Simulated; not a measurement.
# H8N2OSi2: one molecule under many settings, part 2 of 2

Gaussian basis; the settings change from run to run. Earlier steps stand in the parts before.

### Step 6. wB97X-V/cc-pVTZ

Options: unrestricted orbitals, a grid of angular degree 11.

in.yaml reads:

```yaml
crystal:
  periodic: [false, false, false]
  atoms:
    - {symbol: N, position_ang: [0.857079, 2.035970, -1.641435]}
    - {symbol: Si, position_ang: [-0.262627, 0.761396, -1.479156]}
    - {symbol: O, position_ang: [-0.155532, -0.061759, -0.071002]}
    - {symbol: Si, position_ang: [-0.608609, -1.269442, 0.933075]}
    - {symbol: N, position_ang: [0.301422, -1.374817, 2.370211]}
    - {symbol: H, position_ang: [0.737557, 2.899659, -1.138392]}
    - {symbol: H, position_ang: [1.828533, 1.853676, -1.832043]}
    - {symbol: H, position_ang: [-0.006727, -0.191256, -2.588195]}
    - {symbol: H, position_ang: [-1.619125, 1.357891, -1.559724]}
    - {symbol: H, position_ang: [-0.438608, -2.555161, 0.211239]}
    - {symbol: H, position_ang: [-2.020414, -1.033901, 1.325109]}
    - {symbol: H, position_ang: [0.168734, -0.715123, 3.118855]}
    - {symbol: H, position_ang: [1.238717, -1.741933, 2.366358]}
basis:
  gaussian: {orbitals: cc-pVTZ, final_grid: {core_spheres: 5, valence_spheres: 4, degree: 11}}
magnetization: {spin_polarized: true, initial_magnetization: 0}
hamiltonian: {xc: {name: wB97X-V}}
output: {forces: true}
```

On the command line:

```console
dft run in.yaml --threads 2 --pin off --events-out ev --progress --plain --max-ram 32768MiB --backend cpu
```

What it wrote (excerpt; [...] marks lines left out):

```text
Functional definition: wB97X-V
  name "wB97X-V"
  cite "Mardirossian & Head-Gordon, Phys. Chem. Chem. Phys. 16, 9904 (2014) doi:10.1039/C3CP54374A"
  cite "Becke, J. Chem. Phys. 107, 8554 (1997) doi:10.1063/1.475007"
  cite "Vydrov & Van Voorhis, J. Chem. Phys. 133, 244103 (2010) doi:10.1063/1.3521275"
[...]
      + integral(e_c_pw_opposite_spin*poly(b97_u_opposite, cos0, cos1)) + vv10(b, c)
1565 factors; their error is unknown
353 factors; integrals over basis functions are off by at most 1.0e-5 eV
[...]
mean field -20915.28476871 eV, -768.6225383610 hartree, gradient 4.1e-5 eV, S^2 0.000000; 0 other end points of the search recorded, 0 dependent functions left out
[...]
reference -20915.28476716 eV, -768.6225383038 hartree; 29, 29 occupied and 241, 241 virtual orbitals, 1565 factors
Total energy: -20915.28476716 eV, -768.6225383038 hartree
[...]
Atom 3 at    -0.608609    -1.269442     0.933075 Å, force    -0.180710    -0.239537     0.042808 eV/Å
Atom 4 at     0.301422    -1.374817     2.370211 Å, force     0.164589    -0.100842     0.326875 eV/Å
Atom 5 at     0.737557     2.899659    -1.138392 Å, force    -0.020390    -0.011556     0.040534 eV/Å
Atom 6 at     1.828533     1.853676    -1.832043 Å, force     0.006975    -0.043598     0.049595 eV/Å
Atom 7 at    -0.006727    -0.191256    -2.588195 Å, force    -0.008046    -0.037604    -0.024476 eV/Å
Atom 8 at    -1.619125     1.357891    -1.559724 Å, force    -0.046132    -0.003540    -0.004297 eV/Å
Atom 9 at    -0.438608    -2.555161     0.211239 Å, force    -0.011281    -0.030682    -0.035734 eV/Å
Atom 10 at    -2.020414    -1.033901     1.325109 Å, force    -0.043557     0.004816    -0.006715 eV/Å
Atom 11 at     0.168734    -0.715123     3.118855 Å, force    -0.003833     0.044839    -0.023926 eV/Å
Atom 12 at     1.238717    -1.741933     2.366358 Å, force     0.019361     0.030729    -0.048686 eV/Å
Dipole moment:     0.388370     0.225849     0.245793 e Å
```

It took 43 s on 2 threads, shared host; peak memory 1.2 GiB.

Largest force 0.381 eV/Å, dipole 2.46 D, ⟨S²⟩ 0.000.

### Step 7. wPBEh/cc-pVTZ

This run has finite nuclei.

Changes to in.yaml since step 6:

```diff
@@ -17,5 +17,4 @@
 basis:
-  gaussian: {orbitals: cc-pVTZ, final_grid: {core_spheres: 5, valence_spheres: 4, degree: 11}}
-magnetization: {spin_polarized: true, initial_magnetization: 0}
-hamiltonian: {xc: {name: wB97X-V}}
+  gaussian: {orbitals: cc-pVTZ, nuclear_model: gaussian}
+hamiltonian: {xc: {name: wPBEh}}
 output: {forces: true}
```

The command is unchanged.

What it wrote (excerpt; [...] marks lines left out):

```text
Functional definition: wPBEh
  name "wPBEh"
  cite "Heyd, Scuseria & Ernzerhof, J. Chem. Phys. 118, 8207 (2003) doi:10.1063/1.1564060"
  cite "Krukau, Vydrov, Izmaylov & Scuseria, J. Chem. Phys. 125, 224106 (2006) doi:10.1063/1.2404663"
  cite "Heyd & Scuseria, J. Chem. Phys. 120, 7274 (2004) doi:10.1063/1.1668634"
  cite "Ernzerhof & Perdew, J. Chem. Phys. 109, 3313 (1998) doi:10.1063/1.476928"
  cite "Perdew, Burke & Ernzerhof, Phys. Rev. Lett. 77, 3865 (1996) doi:10.1103/PhysRevLett.77.3865"
  parent pbe
[...]
1571 factors; their error is unknown
141 factors; integrals over basis functions are off by at most 4.7e-7 eV
[...]
mean field -20908.23550606 eV, -768.3634827368 hartree, gradient 2.8e-5 eV, S^2 0.000000; 0 other end points of the search recorded, 0 dependent functions left out
[...]
Atom 3 at    -0.608609    -1.269442     0.933075 Å, force    -0.118945    -0.152304     0.035742 eV/Å
Atom 4 at     0.301422    -1.374817     2.370211 Å, force     0.106971    -0.021127     0.181581 eV/Å
Atom 5 at     0.737557     2.899659    -1.138392 Å, force     0.018119    -0.039542    -0.017504 eV/Å
Atom 6 at     1.828533     1.853676    -1.832043 Å, force    -0.039702     0.015578     0.019429 eV/Å
Atom 7 at    -0.006727    -0.191256    -2.588195 Å, force     0.001897    -0.025398    -0.040587 eV/Å
Atom 8 at    -1.619125     1.357891    -1.559724 Å, force    -0.042709     0.017937    -0.011666 eV/Å
Atom 9 at    -0.438608    -2.555161     0.211239 Å, force    -0.001999    -0.044488    -0.018714 eV/Å
Atom 10 at    -2.020414    -1.033901     1.325109 Å, force    -0.045342    -0.001569     0.013256 eV/Å
Atom 11 at     0.168734    -0.715123     3.118855 Å, force     0.019265    -0.026362    -0.032934 eV/Å
Atom 12 at     1.238717    -1.741933     2.366358 Å, force    -0.037725     0.027887     0.006363 eV/Å
Dipole moment:     0.389081     0.226275     0.246229 e Å
```

Run time: 28 s. Hardware: 2 threads, shared host; peak memory 0.88 GiB.

Largest force 0.212 eV/Å, dipole 2.46 D.

### Step 8. B97M-V/ANO-RCC-VTZP

Options: multiplicity 3, the search for lower states set to off.

Changes to in.yaml since step 7:

```diff
@@ -17,4 +17,5 @@
 basis:
-  gaussian: {orbitals: cc-pVTZ, nuclear_model: gaussian}
-hamiltonian: {xc: {name: wPBEh}}
-output: {forces: true}
+  gaussian: {orbitals: ANO-RCC-VTZP}
+magnetization: {spin_polarized: true, initial_magnetization: 2}
+hamiltonian: {xc: {name: B97M-V}}
+scf: {lower_state_search: off}
```

Launched as before.

What it wrote (excerpt; [...] marks lines left out):

```text
Functional definition: B97M-V
  name "B97M-V"
  cite "Mardirossian & Head-Gordon, J. Chem. Phys. 142, 074111 (2015) doi:10.1063/1.4907719"
  cite "Becke, J. Chem. Phys. 107, 8554 (1997) doi:10.1063/1.475007"
  cite "Vydrov & Van Voorhis, J. Chem. Phys. 133, 244103 (2010) doi:10.1063/1.3521275"
  # Of w^i u^j: cxij and so on, Table III.
[...]
  gx(w, u) = cx00 + cx01*u + cx02*u^2 + (cx10 + cx11*u)*w
  gss(w, u) = css00 + css02*u^2 + css10*w + (css32*w^3 + css42*w^4)*u^2
  gos(w, u) = cos00 + cos01*u + cos03*u^3 + cos10*w + cos32*w^3*u^2
[...]
      + integral(e_c_pw_mod_opposite_spin*gos(b97_w_opposite, b97_u_opposite)) + vv10(b, c)
[...]
1840 factors; their error is unknown
[...]
mean field -20944.96775247 eV, -769.7133678943 hartree, gradient 2.8e-6 eV, S^2 2.006502; 0 other end points of the search recorded, 0 dependent functions left out
reference -20944.96787156 eV, -769.7133722707 hartree; 30, 28 occupied and 240, 242 virtual orbitals, 1840 factors
Total energy: -20944.96787156 eV, -769.7133722707 hartree
Relativity: scalar
Checks for a lower state left out: stability, starts, cluster_reference, orbital_swaps, neighbouring_geometries, increment
```

Wall time 88 s (2 threads, shared host); peak memory 0.66 GiB.

⟨S²⟩ 2.007.

### Step 9. PBE0-DH/def2-TZVPD

This run has multiplicity 3, finite nuclei, a point charge of 0.50 e beside it, the search for lower states set to light.

Changes to in.yaml since step 8:

```diff
@@ -17,5 +17,5 @@
 basis:
-  gaussian: {orbitals: ANO-RCC-VTZP}
+  gaussian: {orbitals: def2-TZVPD, nuclear_model: gaussian, point_charges: [{charge: 0.50, position_ang: [4.866, 0.470, -0.961]}]}
 magnetization: {spin_polarized: true, initial_magnetization: 2}
-hamiltonian: {xc: {name: B97M-V}}
-scf: {lower_state_search: off}
+hamiltonian: {xc: {name: PBE0-DH}}
+scf: {lower_state_search: light}
```

The command is unchanged.

What it wrote (excerpt; [...] marks lines left out):

```text
Functional definition: PBE0-DH
  name "PBE0-DH"
  cite "Brémond & Adamo, J. Chem. Phys. 135, 024106 (2011) doi:10.1063/1.3604569"
  cite "Perdew, Burke & Ernzerhof, Phys. Rev. Lett. 77, 3865 (1996) doi:10.1103/PhysRevLett.77.3865"
[...]
1851 factors; integrals over basis functions are off by at most 1.1e-3 eV
[...]
mean field -20896.85376673 eV, -767.9452115310 hartree, gradient 8.9e-6 eV, S^2 2.004798; 2 other end points of the search recorded, 0 dependent functions left out
13 core orbitals not correlated: weight in the atoms' cores, before any rotation towards them, 1.000 or more for the frozen orbitals, at most 0.000 for the correlated occupied ones
reference -20896.85380931 eV, -767.9452130959 hartree; 17, 15 occupied and 242, 244 virtual orbitals, 1851 factors
second order -28.29254930 eV of doubles, -0.00000000 eV of singles
Total energy: -20900.39037797 eV, -768.0751795971 hartree
```

It took 2.2 min on 2 threads, shared host; peak memory 1.5 GiB.

⟨S²⟩ 2.005.

### Step 10. rPW86-PBE/STO-3G

This run has a grid of angular degree 47, finite nuclei, D3(BJ) dispersion, high accuracy.

Changes to in.yaml since step 9:

```diff
@@ -17,5 +17,4 @@
 basis:
-  gaussian: {orbitals: def2-TZVPD, nuclear_model: gaussian, point_charges: [{charge: 0.50, position_ang: [4.866, 0.470, -0.961]}]}
-magnetization: {spin_polarized: true, initial_magnetization: 2}
-hamiltonian: {xc: {name: PBE0-DH}}
-scf: {lower_state_search: light}
+  gaussian: {orbitals: STO-3G, final_grid: {core_spheres: 20, valence_spheres: 16, degree: 47}, nuclear_model: gaussian}
+hamiltonian: {xc: {name: rPW86-PBE}, dispersion: d3bj}
+accuracy: high
```

Launched as before.

What it wrote:

```text
Functional definition: rPW86-PBE
  name "rPW86-PBE"
  cite "Murray, Lee & Langreth, J. Chem. Theory Comput. 5, 2754 (2009) doi:10.1021/ct900365q"
  cite "Perdew, Burke & Ernzerhof, Phys. Rev. Lett. 77, 3865 (1996) doi:10.1103/PhysRevLett.77.3865"
  parent pbe
  exchange = rpw86_x
  correlation = pbe_c
856 factors; integrals over basis functions are off by at most 2.1e-8 eV
mean field evaluation 1: about -20682.0142 eV, gradient 4.1e1 eV
mean field evaluation 2: about -20679.7677 eV, gradient 5.1e1 eV
mean field evaluation 4: about -20687.0338 eV, gradient 2.7e0 eV
mean field evaluation 8: about -20686.9453 eV, gradient 3.9e-2 eV
mean field evaluation 16: about -20686.9453 eV, gradient 8.2e-7 eV
mean field -20686.94527753 eV, -760.2312168340 hartree, gradient 5.2e-8 eV, S^2 0.000000; 0 other end points of the search recorded, 0 dependent functions left out
reference -20686.94529041 eV, -760.2312173076 hartree; 29, 29 occupied and 12, 12 virtual orbitals, 856 factors
Total energy: -20687.21322360 eV, -760.2410636706 hartree
```

Run time: 3.6 s. Hardware: 2 threads, shared host.

### Step 11. All runs side by side

```
                level  charge  multiplicity               geometry  functions  energy (eV)     time
    PBEsol/cc-pVTZ-DK       0             1  relaxed, point charge        270   -20892.913     10 s
      revPBE/def2-SVP       0             1   shaken, point charge        118   -20902.183    6.5 s
CAM-B3LYP/def2-mTZVPP       0             1                 shaken        166   -20904.096      6 s
        B97/def2-SVPD       0             1                relaxed        175   -20904.259     22 s
      wB97X-V/cc-pVTZ       0             1                relaxed        270   -20915.285     43 s
        wPBEh/cc-pVTZ       0             1                relaxed        270   -20908.236     28 s
  B97M-V/ANO-RCC-VTZP       0             3                relaxed        270   -20944.968     88 s
   PBE0-DH/def2-TZVPD       0             3  relaxed, point charge        272   -20900.390  2.2 min
     rPW86-PBE/STO-3G       0             1                relaxed         41   -20687.213    3.6 s
```

### Step 12. Summary of results

What follows sums up all 2 parts.

```
                                         quantity                        value
                                             runs                            9
                                         quickest      rPW86-PBE/STO-3G, 3.6 s
                                          slowest  PBE0-DH/def2-TZVPD, 2.2 min
spread of total energies, same state and geometry                     228.1 eV
                  dipole, same state and geometry               2.30 to 2.46 D
```

In words: Run time spans a factor of 37, from rPW86-PBE/STO-3G to PBE0-DH/def2-TZVPD. The jobs differ in tasks and options as well as level. Total energies at one charge and spin differ by 228 eV between levels, so only differences within one level mean anything. At the PBE0-D4/def2-TZVP geometry and in the same state, runs without warnings or point charges leave forces up to 0.98 eV/Å (B97/def2-SVPD). At that geometry and state the dipole changes by 7 % between the lowest and highest value.
